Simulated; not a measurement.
This run on PrRhC2 needs a look.

The input input.yaml:

```yaml
crystal:
  lattice:
    - [1.998175, 0.0, 0.0]
    - [0.0, 1.25326841, 1.76024908]
    - [0.0, -1.25326841, 1.76024908]
  atoms:
    - { symbol: Pr, position: [0.0, 0.99159, 0.99159] }
    - { symbol: Rh, position: [0.5, 0.614437, 0.614437] }
    - { symbol: C, position: [0.5, 0.446953, 0.16202] }
    - { symbol: C, position: [0.5, 0.16202, 0.446953] }
hamiltonian:
  xc: pbesol
  pseudopotentials: { kind: paw }
kpoints:
  mp_grid: { grid: [7, 7, 7] }
scf:
  occupations: { method: fermi_dirac, width: 0.05 }
  max_iter: 75
output:
  forces: true
  stress: true
  eigenvalues: true
```

Potentials or basis: built-in PAW.

Command:

```sh
$ dft run input.yaml --threads 2 --pin off --max-ram 5632MiB --backend cpu --events-out ev --progress --plain --runs-dir out
```

Output:

```text
Warning: RAYON_NUM_THREADS=2 ignored (pool sized by the plan → 2); use --threads N
[... 1 line left out ...]
Engine: dft, aarch64-unknown-linux-gnu
Pseudopotentials: kind: paw
Pseudopotential: Pr, paw, valence charge 13, recommended cutoff 420 eV (normal), Pr.paw
Pseudopotential: Rh, paw, valence charge 17, recommended cutoff 420 eV (normal), Rh.paw
Pseudopotential: C, paw, valence charge 4, recommended cutoff 420 eV (normal), C.paw
Functional definition: PBEsol
  exchange = pbesol_x
  correlation = pbesol_c
Crystal: 4 atoms, lattice volume = 8.816 Å³
Basis set: ecut = 420 eV, 167 PW (Γ), exchange–correlation on 30×30×30 points (8 copies of the dense FFT grid, shifted against one another)
Bands: 28, of which v1, the nominal top of the filled ones, is band 19 counted from 1 (18 counted from 0)
Symmetry: 4 space group operations
Space group: Amm2 (ITA 38), of the structure as read, at distance tolerance 2.1e-5 Å
k-points: 64 of 343 (time reversal used)
Non-local potential: Pr, projectors of the file, l = 0: 3, l = 1: 2, l = 2: 2, l = 3: 3
Non-local potential: Rh, projectors of the file, l = 0: 3, l = 1: 2, l = 2: 2, l = 3: 1
Non-local potential: C, projectors of the file, l = 0: 2, l = 1: 2, l = 2: 1
PAW form: soft (Blöchl's): semilocal exchange-correlation on the pseudo side does not see the compensation charge
PAW frozen core: Pr, regenerated for the run's functional, and the local potential with it (the file was generated under x = pbe(κ = 0.804, μ = 0.2195149727645171), c = pbe(β = 0.06672455060314922))
[... 33 lines left out ...]
  E_band       = 2489.748587
  E_kinetic    = 1683.055648
  E_local      = 620.975554  (includes V_loc(G=0)·N_el)
  E_nonlocal   = 875.853384
  E_hartree    = 294.464924
  E_xc         = -634.984966
  E_vxc        = -767.791179  (∫ρ·V_xc dr)
  E_paw        = -9446.601574  (= ΣΔE_a)
  E_vpaw       = -511.277393  (= ΣTr[D̂ρ^β])
  E_aug_tail   = 0.001255  (compensation charges beyond the density's cutoff)
  E_ewald      = -6704.448560
  E_core_change = 0.613887  (= ΣΔE_core)
  E_smearing   = -0.009219  (= −TS)
  E_closure    = 0.000000  (closes the sum)
  Σ components = -13311.079667   (vs F -13311.079667, Δ=0.00e0)
--- Forces (eV/Å), atoms counted from 1 ---
  atom   1  Pr     0.00000000     0.00000000    16.67226007
  atom   2  Rh     0.00000000     0.00000000    25.36980568
  atom   3  C      0.00000000   146.89760573   -21.02113788
  atom   4  C      0.00000000  -146.89760573   -21.02113788
  max |Σ_I F_I| component: 2.10e-4 eV/Å
--- Stress (GPa, compression-positive) ---
     8690.830286       0.000000       0.000000
        0.000000   13914.143203       0.000000
        0.000000       0.000000   12254.972483
  P = ⅓ Tr σ = 11619.9820 GPa (116199.820 kbar)
[... 6 lines left out ...]
```

Question: What happened, and what is wrong with the input?

Answer: The run converged. The input holds a flaw that was put in on purpose: a lattice far too small (crystal.lattice = [[1.998175, 0.0, 0.0], [0.0, 1.25326841, 1.76024908], [0.0, -1.25326841, 1.76024908]]). The program doesn't stop on it, so the numbers can't be trusted though the run ends normally.

Time and hardware: the PBEsol single point behind this (4 atoms in its input) took 7.8 s on 2 threads of Arm Neoverse V2, with a peak memory of 0.31 GiB. The host was shared, so the time is rough. The program was a development build.
